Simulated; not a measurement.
**InGaP2: normal modes and further scans**

Aim: for InGaP2, get the zone-centre phonons and trace the energy along mode 4.

Method: DFT r2SCAN, scalar-relativistic, plane waves, PAW.

### Step 1. The starting structure

It takes space group R3m (No. 160, trigonal). The conventional cell has a = 4.055 Å, b = 4.055 Å, c = 19.903 Å, α = 90.00°, β = 90.00°, γ = 120.00°. In (site symmetry 3m) is surrounded by 4 P at 2.52 to 2.58 Å. Around Ga (site symmetry 3m) lie 4 P at 2.38 to 2.45 Å. Around P (site symmetry 3m) lie 1 Ga at 2.38 Å and 3 In at 2.52 Å. Around P (site symmetry 3m) lie 3 Ga at 2.45 Å and 1 In at 2.58 Å.

As a file:

```cif
data_structure
_symmetry_space_group_name_H-M 'R3m:H'
_symmetry_Int_Tables_number 160
_cell_length_a 4.0547
_cell_length_b 4.0547
_cell_length_c 19.9030
_cell_angle_alpha 90.000
_cell_angle_beta 90.000
_cell_angle_gamma 120.000
_cell_volume 283.38
loop_
_atom_site_label
_atom_site_type_symbol
_atom_site_symmetry_multiplicity
_atom_site_Wyckoff_symbol
_atom_site_fract_x
_atom_site_fract_y
_atom_site_fract_z
_atom_site_occupancy
In1 In 3 a 0.33333 0.66667 0.16642 1
Ga1 Ga 3 a 0.66667 0.33333 0.33311 1
P1 P 3 a 0.66667 0.33333 0.21376 1
P2 P 3 a 0.33333 0.66667 0.03671 1
```

It goes back to an entry of the Materials Project, which need not be the stable form.

The cell is taken as given, not relaxed at this level.

### Step 2. The reference cell

The reference gives a free energy of -10922.0414 eV, pressure -1.94 GPa, largest force 0.049 eV/Å and gap on the mesh 0.95 eV. It was computed beforehand with the settings of the runs below.

### Step 3. Harmonic modes of this cell

The input, input.yaml:

```yaml
crystal:
  lattice:
    - [2.0273717651, 1.1705036343, 6.6343427726]
    - [-2.0273717651, 1.1705036343, 6.6343427726]
    - [0.0, -2.3410072687, 6.6343427726]
  atoms:
    - { symbol: In, position: [0.500247, 0.500247, 0.500247] }
    - { symbol: Ga, position: [0.000219, 0.000219, 0.000219] }
    - { symbol: P, position: [0.119575, 0.119575, 0.119575] }
    - { symbol: P, position: [0.629958, 0.629958, 0.629958] }
basis:
  ecutwfc: 500
kpoints:
  mp_grid: { grid: [12, 12, 12] }
hamiltonian:
  xc: r2scan
scf:
  occupations: { method: gaussian, width: 0.05 }
output:
  eigenvalues: true
phonons:
  method: fd
  supercell: [1, 1, 1]
  amplitude: 0.02
  eigenvectors: true
  dielectric: false
```

The run is started by

```console
> dft run input.yaml --threads 2 --pin off --max-ram 5120MiB --backend cpu --events-out ev --progress --plain --runs-dir out
```

Output, shortened:

```text
Warning: RAYON_NUM_THREADS=2 ignored (pool sized by the plan → 2); use --threads N
[...]
Pseudopotentials: kind: paw
Pseudopotential: In, paw, valence charge 13, recommended cutoff 500 eV (meta_gga), In.paw
Pseudopotential: Ga, paw, valence charge 13, recommended cutoff 500 eV (meta_gga), Ga.paw
Pseudopotential: P, paw, valence charge 5, recommended cutoff 500 eV (meta_gga), P.paw
Functional definition: r2SCAN
[...]
Crystal: 4 atoms, lattice volume = 94.462 Å³
Basis set: ecut = 500 eV, 2437 PW (Γ), exchange–correlation on 270×270×270 points (125 copies of the dense FFT grid, shifted against one another)
Bands: 22, of which v1, the nominal top of the filled ones, is band 18 counted from 1 (17 counted from 0)
Symmetry: 6 space group operations
k-points: 189 of 1728 (time reversal used)
[...]
SCF iter   1: F=—  HF=-10922.030352 eV  |F-HF|=—  |Δ(HF+E_count)|=         —  Δρ=7.69e-3  dr2=3.95e-2  dr2_τ=1.67e-2  ethr=1.77e-3  ⟨swp⟩=6.3  Hψ=22128  notcnv=0
[...]
Symmetry: 2 space group operations
[...]
SCF iter   6: F=-10922.040311 eV  HF=-10922.040311 eV  |F-HF|=2.55e-11  |Δ(HF+E_count)|=  2.18e-10  Δρ=2.24e-7  dr2=6.87e-11  dr2_τ=1.66e-12  ethr=1.00e-12  ⟨swp⟩=3.9  Hψ=44668  notcnv=0
[...]
SCF converged after 2 iterations
Free energy (F): -10922.041408 eV
[...]
E sigma→0 (E₀):  -10922.041408 eV
Fermi energy:    6.935407 eV
[...]
--- Forces (eV/Å), atoms counted from 1 ---
  atom   1  In     0.00000000    -0.00000000     0.03206005
  atom   2  Ga     0.00000000    -0.00000000     0.04562185
  atom   3  P      0.00000000     0.00000000    -0.02907229
  atom   4  P      0.00000000     0.00000000    -0.04861134
[...]
--- Band table (eV; the first three rows and the last of 189) ---
  k-point 0: bands = ["-8.7025", "-8.6373", "-8.6373", "-8.5698", "-8.5698", "-8.2653", "-8.2072", "-8.2072", "-8.0514", "-8.0514", "-5.8377", "-3.9649", "0.2144", "5.2497", "5.2497", "6.2962", "6.4615", "6.4615", "7.4075", "8.4542", "10.5745", "10.5745"]
[...]
--- Phonons: 8 displaced members + reference (amplitude 0.02 Å, Σ member SCF iterations 58) ---
  symmetry images taken by strict's conditions (phonons.symmetry_images: auto; settled by no image being taken that strict refuses)
  ASR residual: 3.447e-4 → 0.000e0 eV/Å²; symmetrization residual: 1.480e-4 eV/Å²
  largest component of a force at the reference: 4.9e-2 eV/Å
  ASR residual per site (eV/Å²): 2.93e-4 2.17e-4 3.45e-4 1.65e-4
  Γ frequencies (cm⁻¹): 0.00 0.00 0.00 69.86 69.86 192.60 300.87 300.87 315.81 318.64 318.64 343.20
  density of states and harmonic sums: on the 18×18×18 q-mesh, interpolated from the force constants of a 1×1×1 supercell (no non-analytic term)
  largest difference from the sums on the solved wave vectors: F 4.16e-1 eV, S 6.74e-4 and C_V 2.58e-4 eV/K
[...]
```

Wall time 9.9 min (2 threads of Oxide Virtual Turin-like (Zen 5), shared host); peak memory 2.4 GiB.

Wavenumbers in cm⁻¹, from the file of eigenvectors (i: imaginary; no LO–TO term): 1: 0, 2: 0, 3: 0, 4: 70, 5: 70, 6: 193, 7: 301, 8: 301, 9: 316, 10: 319, 11: 319, 12: 343. Three modes near zero are the rigid translations.

### Step 4. Next: a frozen normal mode

Mode 4 of the phonon run on this cell, counted from the lowest, is frozen in: each atom moves by x times its row below, so x is the largest displacement.

```
atom      ux      uy     uz
 In1  -0.495  -0.495  0.000
 Ga2   0.707   0.707  0.000
  P3  -0.396  -0.396  0.000
  P4   0.638   0.638  0.000
```

### Step 5. x = -0.120 Å

The input, input.yaml:

```yaml
crystal:
  lattice:
    - [2.0273717651, 1.1705036343, 6.6343427726]
    - [-2.0273717651, 1.1705036343, 6.6343427726]
    - [0.0, -2.3410072687, 6.6343427726]
  atoms:
    - { symbol: In, position: [0.5233466643, 0.4940574636, 0.4833368721] }
    - { symbol: Ga, position: [-0.0327898963, 0.0090637071, 0.0243831892] }
    - { symbol: P, position: [0.138055531, 0.1146231566, 0.1060463124] }
    - { symbol: P, position: [0.600152465, 0.637944369, 0.6517771659] }
basis:
  ecutwfc: 500
kpoints:
  mp_grid: { grid: [12, 12, 12] }
hamiltonian:
  xc: r2scan
scf:
  occupations: { method: gaussian, width: 0.05 }
output:
  forces: true
  stress: true
  eigenvalues: true
```

The run is started by

```console
> dft run input.yaml --threads 2 --pin off --max-ram 5120MiB --backend cpu --events-out ev --progress --plain --runs-dir out
```

Output, shortened:

```text
Warning: RAYON_NUM_THREADS=2 ignored (pool sized by the plan → 2); use --threads N
[...]
Pseudopotentials: kind: paw
Pseudopotential: In, paw, valence charge 13, recommended cutoff 500 eV (meta_gga), In.paw
Pseudopotential: Ga, paw, valence charge 13, recommended cutoff 500 eV (meta_gga), Ga.paw
Pseudopotential: P, paw, valence charge 5, recommended cutoff 500 eV (meta_gga), P.paw
Functional definition: r2SCAN
[...]
Crystal: 4 atoms, lattice volume = 94.462 Å³
Basis set: ecut = 500 eV, 2437 PW (Γ), FFT grids on a1−a3, a2−a3, a3, exchange–correlation on 120×120×216 points (64 copies of the dense FFT grid, shifted against one another)
Bands: 22, of which v1, the nominal top of the filled ones, is band 18 counted from 1 (17 counted from 0)
Symmetry: 1 space group operations
Space group: P1 (ITA 1), of the structure as read, at distance tolerance 4.6e-5 Å
k-points: 868 of 1728 (time reversal used)
[...]
SCF iter   1: F=—  HF=-10922.009358 eV  |F-HF|=—  |Δ(HF+E_count)|=         —  Δρ=7.68e-3  dr2=3.91e-2  dr2_τ=1.66e-2  ethr=1.77e-3  ⟨swp⟩=6.3  Hψ=101882  notcnv=0
[...]
SCF iter   7: F=-10922.020280 eV  HF=-10922.020280 eV  |F-HF|=7.58e-9  |Δ(HF+E_count)|=   1.58e-7  Δρ=5.38e-6  dr2=3.16e-8  dr2_τ=2.06e-9  ethr=2.78e-10  ⟨swp⟩=8.4  Hψ=104251  notcnv=0
[...]
SCF converged after 7 iterations
Free energy (F): -10922.020280 eV
[...]
E sigma→0 (E₀):  -10922.020280 eV
Fermi energy:    6.932836 eV
[...]
--- Forces (eV/Å), atoms counted from 1 ---
  atom   1  In    -0.12788835    -0.12363413     0.06833512
  atom   2  Ga     0.10539127     0.10752547     0.07853307
  atom   3  P     -0.02512586    -0.02830973    -0.06945120
  atom   4  P      0.04762221     0.04441904    -0.07743258
[...]
--- Stress (GPa, compression-positive) ---
       -1.833494       0.095373      -0.202882
        0.095373      -2.119070      -0.163620
       -0.202882      -0.163620      -2.119220
  P = ⅓ Tr σ = -2.0239 GPa (-20.239 kbar)
--- Band table (eV; the first three rows and the last of 868) ---
[... band rows left out ...]
[...]
```

It took 2.4 min on 2 threads of Oxide Virtual Turin-like (Zen 5), shared host; peak memory 2.1 GiB.

### Step 6. x = 0.090 Å

The input, input.yaml:

```yaml
crystal:
  lattice:
    - [2.0273717651, 1.1705036343, 6.6343427726]
    - [-2.0273717651, 1.1705036343, 6.6343427726]
    - [0.0, -2.3410072687, 6.6343427726]
  atoms:
    - { symbol: In, position: [0.4829222518, 0.5048891523, 0.5129295959] }
    - { symbol: Ga, position: [0.0249756722, -0.0064145303, -0.0179041419] }
    - { symbol: P, position: [0.1057146018, 0.1232888825, 0.1297215157] }
    - { symbol: P, position: [0.6523121512, 0.6239682232, 0.6135936255] }
basis:
  ecutwfc: 500
kpoints:
  mp_grid: { grid: [12, 12, 12] }
hamiltonian:
  xc: r2scan
scf:
  occupations: { method: gaussian, width: 0.05 }
output:
  forces: true
  stress: true
  eigenvalues: true
```

The run is started by

```console
> dft run input.yaml --threads 2 --pin off --max-ram 5120MiB --backend cpu --events-out ev --progress --plain --runs-dir out
```

Output, shortened:

```text
Warning: RAYON_NUM_THREADS=2 ignored (pool sized by the plan → 2); use --threads N
[...]
Pseudopotentials: kind: paw
Pseudopotential: In, paw, valence charge 13, recommended cutoff 500 eV (meta_gga), In.paw
Pseudopotential: Ga, paw, valence charge 13, recommended cutoff 500 eV (meta_gga), Ga.paw
Pseudopotential: P, paw, valence charge 5, recommended cutoff 500 eV (meta_gga), P.paw
Functional definition: r2SCAN
[...]
Crystal: 4 atoms, lattice volume = 94.462 Å³
Basis set: ecut = 500 eV, 2437 PW (Γ), FFT grids on a1−a3, a2−a3, a3, exchange–correlation on 120×120×216 points (64 copies of the dense FFT grid, shifted against one another)
Bands: 22, of which v1, the nominal top of the filled ones, is band 18 counted from 1 (17 counted from 0)
Symmetry: 1 space group operations
Space group: P1 (ITA 1), of the structure as read, at distance tolerance 4.6e-5 Å
k-points: 868 of 1728 (time reversal used)
[...]
SCF iter   1: F=—  HF=-10922.018683 eV  |F-HF|=—  |Δ(HF+E_count)|=         —  Δρ=7.70e-3  dr2=3.95e-2  dr2_τ=1.66e-2  ethr=1.77e-3  ⟨swp⟩=6.3  Hψ=101547  notcnv=0
[...]
SCF iter   7: F=-10922.029603 eV  HF=-10922.029603 eV  |F-HF|=7.11e-9  |Δ(HF+E_count)|=   1.61e-7  Δρ=5.39e-6  dr2=3.18e-8  dr2_τ=1.96e-9  ethr=2.78e-10  ⟨swp⟩=8.4  Hψ=104379  notcnv=0
[...]
SCF converged after 7 iterations
Free energy (F): -10922.029603 eV
[...]
E sigma→0 (E₀):  -10922.029603 eV
Fermi energy:    6.934860 eV
[...]
--- Forces (eV/Å), atoms counted from 1 ---
  atom   1  In     0.08992235     0.09230977     0.05227324
  atom   2  Ga    -0.08144898    -0.08025206     0.06467142
  atom   3  P      0.02247775     0.02069331    -0.05211552
  atom   4  P     -0.03095229    -0.03275197    -0.06484446
[...]
--- Stress (GPa, compression-positive) ---
       -2.073302      -0.133587       0.100459
       -0.133587      -1.859264       0.122539
        0.100459       0.122539      -2.027296
  P = ⅓ Tr σ = -1.9866 GPa (-19.866 kbar)
--- Band table (eV; the first three rows and the last of 868) ---
[... band rows left out ...]
[...]
```

Wall time 2.5 min (2 threads of Oxide Virtual Turin-like (Zen 5), shared host); peak memory 2.1 GiB.

### Step 7. x = -0.060 Å

The input, input.yaml:

```yaml
crystal:
  lattice:
    - [2.0273717651, 1.1705036343, 6.6343427726]
    - [-2.0273717651, 1.1705036343, 6.6343427726]
    - [0.0, -2.3410072687, 6.6343427726]
  atoms:
    - { symbol: In, position: [0.5117968321, 0.4971522318, 0.4917919361] }
    - { symbol: Ga, position: [-0.0162854481, 0.0046413535, 0.0123010946] }
    - { symbol: P, position: [0.1288152655, 0.1170990783, 0.1128106562] }
    - { symbol: P, position: [0.6150552325, 0.6339511845, 0.640867583] }
basis:
  ecutwfc: 500
kpoints:
  mp_grid: { grid: [12, 12, 12] }
hamiltonian:
  xc: r2scan
scf:
  occupations: { method: gaussian, width: 0.05 }
output:
  forces: true
  stress: true
  eigenvalues: true
```

The run is started by

```console
> dft run input.yaml --threads 2 --pin off --max-ram 5120MiB --backend cpu --events-out ev --progress --plain --runs-dir out
```

Output, shortened:

```text
[...]
SCF converged after 7 iterations
Free energy (F): -10922.036130 eV
[...]
E sigma→0 (E₀):  -10922.036130 eV
Fermi energy:    6.934623 eV
[...]
--- Forces (eV/Å), atoms counted from 1 ---
  atom   1  In    -0.06240934    -0.06134945     0.04118590
  atom   2  Ga     0.05276623     0.05329656     0.05409747
  atom   3  P     -0.01272463    -0.01351705    -0.03937731
  atom   4  P      0.02236922     0.02157003    -0.05592109
[...]
--- Stress (GPa, compression-positive) ---
       -1.888182       0.059524      -0.091327
        0.059524      -2.030777      -0.081514
       -0.091327      -0.081514      -1.959086
  P = ⅓ Tr σ = -1.9593 GPa (-19.593 kbar)
--- Band table (eV; the first three rows and the last of 868) ---
  k-point 0: bands = ["-8.7023", "-8.6389", "-8.6365", "-8.5704", "-8.5703", "-8.2649", "-8.2078", "-8.2075", "-8.0522", "-8.0519", "-5.8359", "-3.9655", "0.2190", "5.2506", "5.2519", "6.2970", "6.4578", "6.4617", "7.4070", "8.4536", "10.5463", "10.5903"]
[...]
```

Wall time 2 min (2 threads of Oxide Virtual Turin-like (Zen 5), shared host); peak memory 2 GiB.

### Step 8. x = 0.030 Å

The input, input.yaml:

```yaml
crystal:
  lattice:
    - [2.0273717651, 1.1705036343, 6.6343427726]
    - [-2.0273717651, 1.1705036343, 6.6343427726]
    - [0.0, -2.3410072687, 6.6343427726]
  atoms:
    - { symbol: In, position: [0.4944720839, 0.5017943841, 0.504474532] }
    - { symbol: Ga, position: [0.0084712241, -0.0019921768, -0.0058220473] }
    - { symbol: P, position: [0.1149548673, 0.1208129608, 0.1229571719] }
    - { symbol: P, position: [0.6374093837, 0.6279614077, 0.6245032085] }
basis:
  ecutwfc: 500
kpoints:
  mp_grid: { grid: [12, 12, 12] }
hamiltonian:
  xc: r2scan
scf:
  occupations: { method: gaussian, width: 0.05 }
output:
  forces: true
  stress: true
  eigenvalues: true
```

The run is started by

```console
> dft run input.yaml --threads 2 --pin off --max-ram 5120MiB --backend cpu --events-out ev --progress --plain --runs-dir out
```

Output, shortened:

```text
[...]
SCF converged after 7 iterations
Free energy (F): -10922.040053 eV
[...]
E sigma→0 (E₀):  -10922.040053 eV
Fermi energy:    6.935311 eV
[...]
--- Forces (eV/Å), atoms counted from 1 ---
  atom   1  In     0.03035006     0.03061474     0.03428768
  atom   2  Ga    -0.02671990    -0.02658740     0.04780569
  atom   3  P      0.00687308     0.00667586    -0.03167560
  atom   4  P     -0.01050425    -0.01070369    -0.05043231
[...]
--- Stress (GPa, compression-positive) ---
       -1.991045      -0.038575       0.038263
       -0.038575      -1.919771       0.040716
        0.038263       0.040716      -1.917787
  P = ⅓ Tr σ = -1.9429 GPa (-19.429 kbar)
--- Band table (eV; the first three rows and the last of 868) ---
  k-point 0: bands = ["-8.7024", "-8.6379", "-8.6368", "-8.5700", "-8.5699", "-8.2652", "-8.2074", "-8.2073", "-8.0517", "-8.0516", "-5.8372", "-3.9651", "0.2155", "5.2497", "5.2506", "6.2965", "6.4595", "6.4625", "7.4074", "8.4541", "10.5658", "10.5795"]
[...]
```

Wall time 2.4 min (2 threads of Oxide Virtual Turin-like (Zen 5), shared host); peak memory 2.1 GiB.

### Step 9. Point x = 0.120 Å

The input, input.yaml:

```yaml
crystal:
  lattice:
    - [2.0273717651, 1.1705036343, 6.6343427726]
    - [-2.0273717651, 1.1705036343, 6.6343427726]
    - [0.0, -2.3410072687, 6.6343427726]
  atoms:
    - { symbol: In, position: [0.4771473357, 0.5064365364, 0.5171571279] }
    - { symbol: Ga, position: [0.0332278963, -0.0086257071, -0.0239451892] }
    - { symbol: P, position: [0.101094469, 0.1245268434, 0.1331036876] }
    - { symbol: P, position: [0.659763535, 0.621971631, 0.6081388341] }
basis:
  ecutwfc: 500
kpoints:
  mp_grid: { grid: [12, 12, 12] }
hamiltonian:
  xc: r2scan
scf:
  occupations: { method: gaussian, width: 0.05 }
output:
  forces: true
  stress: true
  eigenvalues: true
```

The run is started by

```console
> dft run input.yaml --threads 2 --pin off --max-ram 5120MiB --backend cpu --events-out ev --progress --plain --runs-dir out
```

Output, shortened:

```text
[...]
SCF converged after 7 iterations
Free energy (F): -10922.020391 eV
[...]
E sigma→0 (E₀):  -10922.020391 eV
Fermi energy:    6.934334 eV
[...]
--- Forces (eV/Å), atoms counted from 1 ---
  atom   1  In     0.11935131     0.12360283     0.06760606
  atom   2  Ga    -0.10969442    -0.10755660     0.07912272
  atom   3  P      0.03152823     0.02834054    -0.06960766
  atom   4  P     -0.04118573    -0.04438820    -0.07713855
[...]
--- Stress (GPa, compression-positive) ---
       -2.118881      -0.190231       0.124589
       -0.190231      -1.833249       0.163849
        0.124589       0.163849      -2.120417
  P = ⅓ Tr σ = -2.0242 GPa (-20.242 kbar)
--- Band table (eV; the first three rows and the last of 868) ---
  k-point 0: bands = ["-8.7015", "-8.6408", "-8.6366", "-8.5721", "-8.5715", "-8.2636", "-8.2096", "-8.2081", "-8.0541", "-8.0533", "-5.8307", "-3.9671", "0.2328", "5.2527", "5.2587", "6.3008", "6.4445", "6.4630", "7.4057", "8.4519", "10.5325", "10.5786"]
[...]
```

It took 2.7 min on 2 threads of Oxide Virtual Turin-like (Zen 5), shared host; peak memory 2.1 GiB.

### Step 10. At x = -0.090 Å

The input, input.yaml:

```yaml
crystal:
  lattice:
    - [2.0273717651, 1.1705036343, 6.6343427726]
    - [-2.0273717651, 1.1705036343, 6.6343427726]
    - [0.0, -2.3410072687, 6.6343427726]
  atoms:
    - { symbol: In, position: [0.5175717482, 0.4956048477, 0.4875644041] }
    - { symbol: Ga, position: [-0.0245376722, 0.0068525303, 0.0183421419] }
    - { symbol: P, position: [0.1334353982, 0.1158611175, 0.1094284843] }
    - { symbol: P, position: [0.6076038488, 0.6359477768, 0.6463223745] }
basis:
  ecutwfc: 500
kpoints:
  mp_grid: { grid: [12, 12, 12] }
hamiltonian:
  xc: r2scan
scf:
  occupations: { method: gaussian, width: 0.05 }
output:
  forces: true
  stress: true
  eigenvalues: true
```

The run is started by

```console
> dft run input.yaml --threads 2 --pin off --max-ram 5120MiB --backend cpu --events-out ev --progress --plain --runs-dir out
```

Output, shortened:

```text
Warning: RAYON_NUM_THREADS=2 ignored (pool sized by the plan → 2); use --threads N
[...]
Pseudopotentials: kind: paw
Pseudopotential: In, paw, valence charge 13, recommended cutoff 500 eV (meta_gga), In.paw
Pseudopotential: Ga, paw, valence charge 13, recommended cutoff 500 eV (meta_gga), Ga.paw
Pseudopotential: P, paw, valence charge 5, recommended cutoff 500 eV (meta_gga), P.paw
Functional definition: r2SCAN
[...]
Crystal: 4 atoms, lattice volume = 94.462 Å³
Basis set: ecut = 500 eV, 2437 PW (Γ), FFT grids on a1−a3, a2−a3, a3, exchange–correlation on 120×120×216 points (64 copies of the dense FFT grid, shifted against one another)
Bands: 22, of which v1, the nominal top of the filled ones, is band 18 counted from 1 (17 counted from 0)
Symmetry: 1 space group operations
Space group: P1 (ITA 1), of the structure as read, at distance tolerance 4.6e-5 Å
k-points: 868 of 1728 (time reversal used)
[...]
SCF iter   1: F=—  HF=-10922.018612 eV  |F-HF|=—  |Δ(HF+E_count)|=         —  Δρ=7.69e-3  dr2=3.93e-2  dr2_τ=1.66e-2  ethr=1.77e-3  ⟨swp⟩=6.3  Hψ=101973  notcnv=0
[...]
SCF iter   7: F=-10922.029556 eV  HF=-10922.029556 eV  |F-HF|=7.33e-9  |Δ(HF+E_count)|=   1.53e-7  Δρ=5.37e-6  dr2=3.16e-8  dr2_τ=2.05e-9  ethr=2.78e-10  ⟨swp⟩=8.4  Hψ=104461  notcnv=0
[...]
SCF converged after 7 iterations
Free energy (F): -10922.029556 eV
[...]
E sigma→0 (E₀):  -10922.029556 eV
Fermi energy:    6.933746 eV
[...]
--- Forces (eV/Å), atoms counted from 1 ---
  atom   1  In    -0.09470790    -0.09231983     0.05258109
  atom   2  Ga     0.07904580     0.08024220     0.06442270
  atom   3  P     -0.01889618    -0.02068299    -0.05205193
  atom   4  P      0.03455783     0.03275816    -0.06496879
[...]
--- Stress (GPa, compression-positive) ---
       -1.859369       0.080440      -0.144548
        0.080440      -2.073387      -0.122467
       -0.144549      -0.122467      -2.026790
  P = ⅓ Tr σ = -1.9865 GPa (-19.865 kbar)
--- Band table (eV; the first three rows and the last of 868) ---
[... band rows left out ...]
[...]
```

Run time: 2.2 min. Hardware: 2 threads of Oxide Virtual Turin-like (Zen 5), shared host; peak memory 2.1 GiB.

(Part 1 of 2 ends here.)
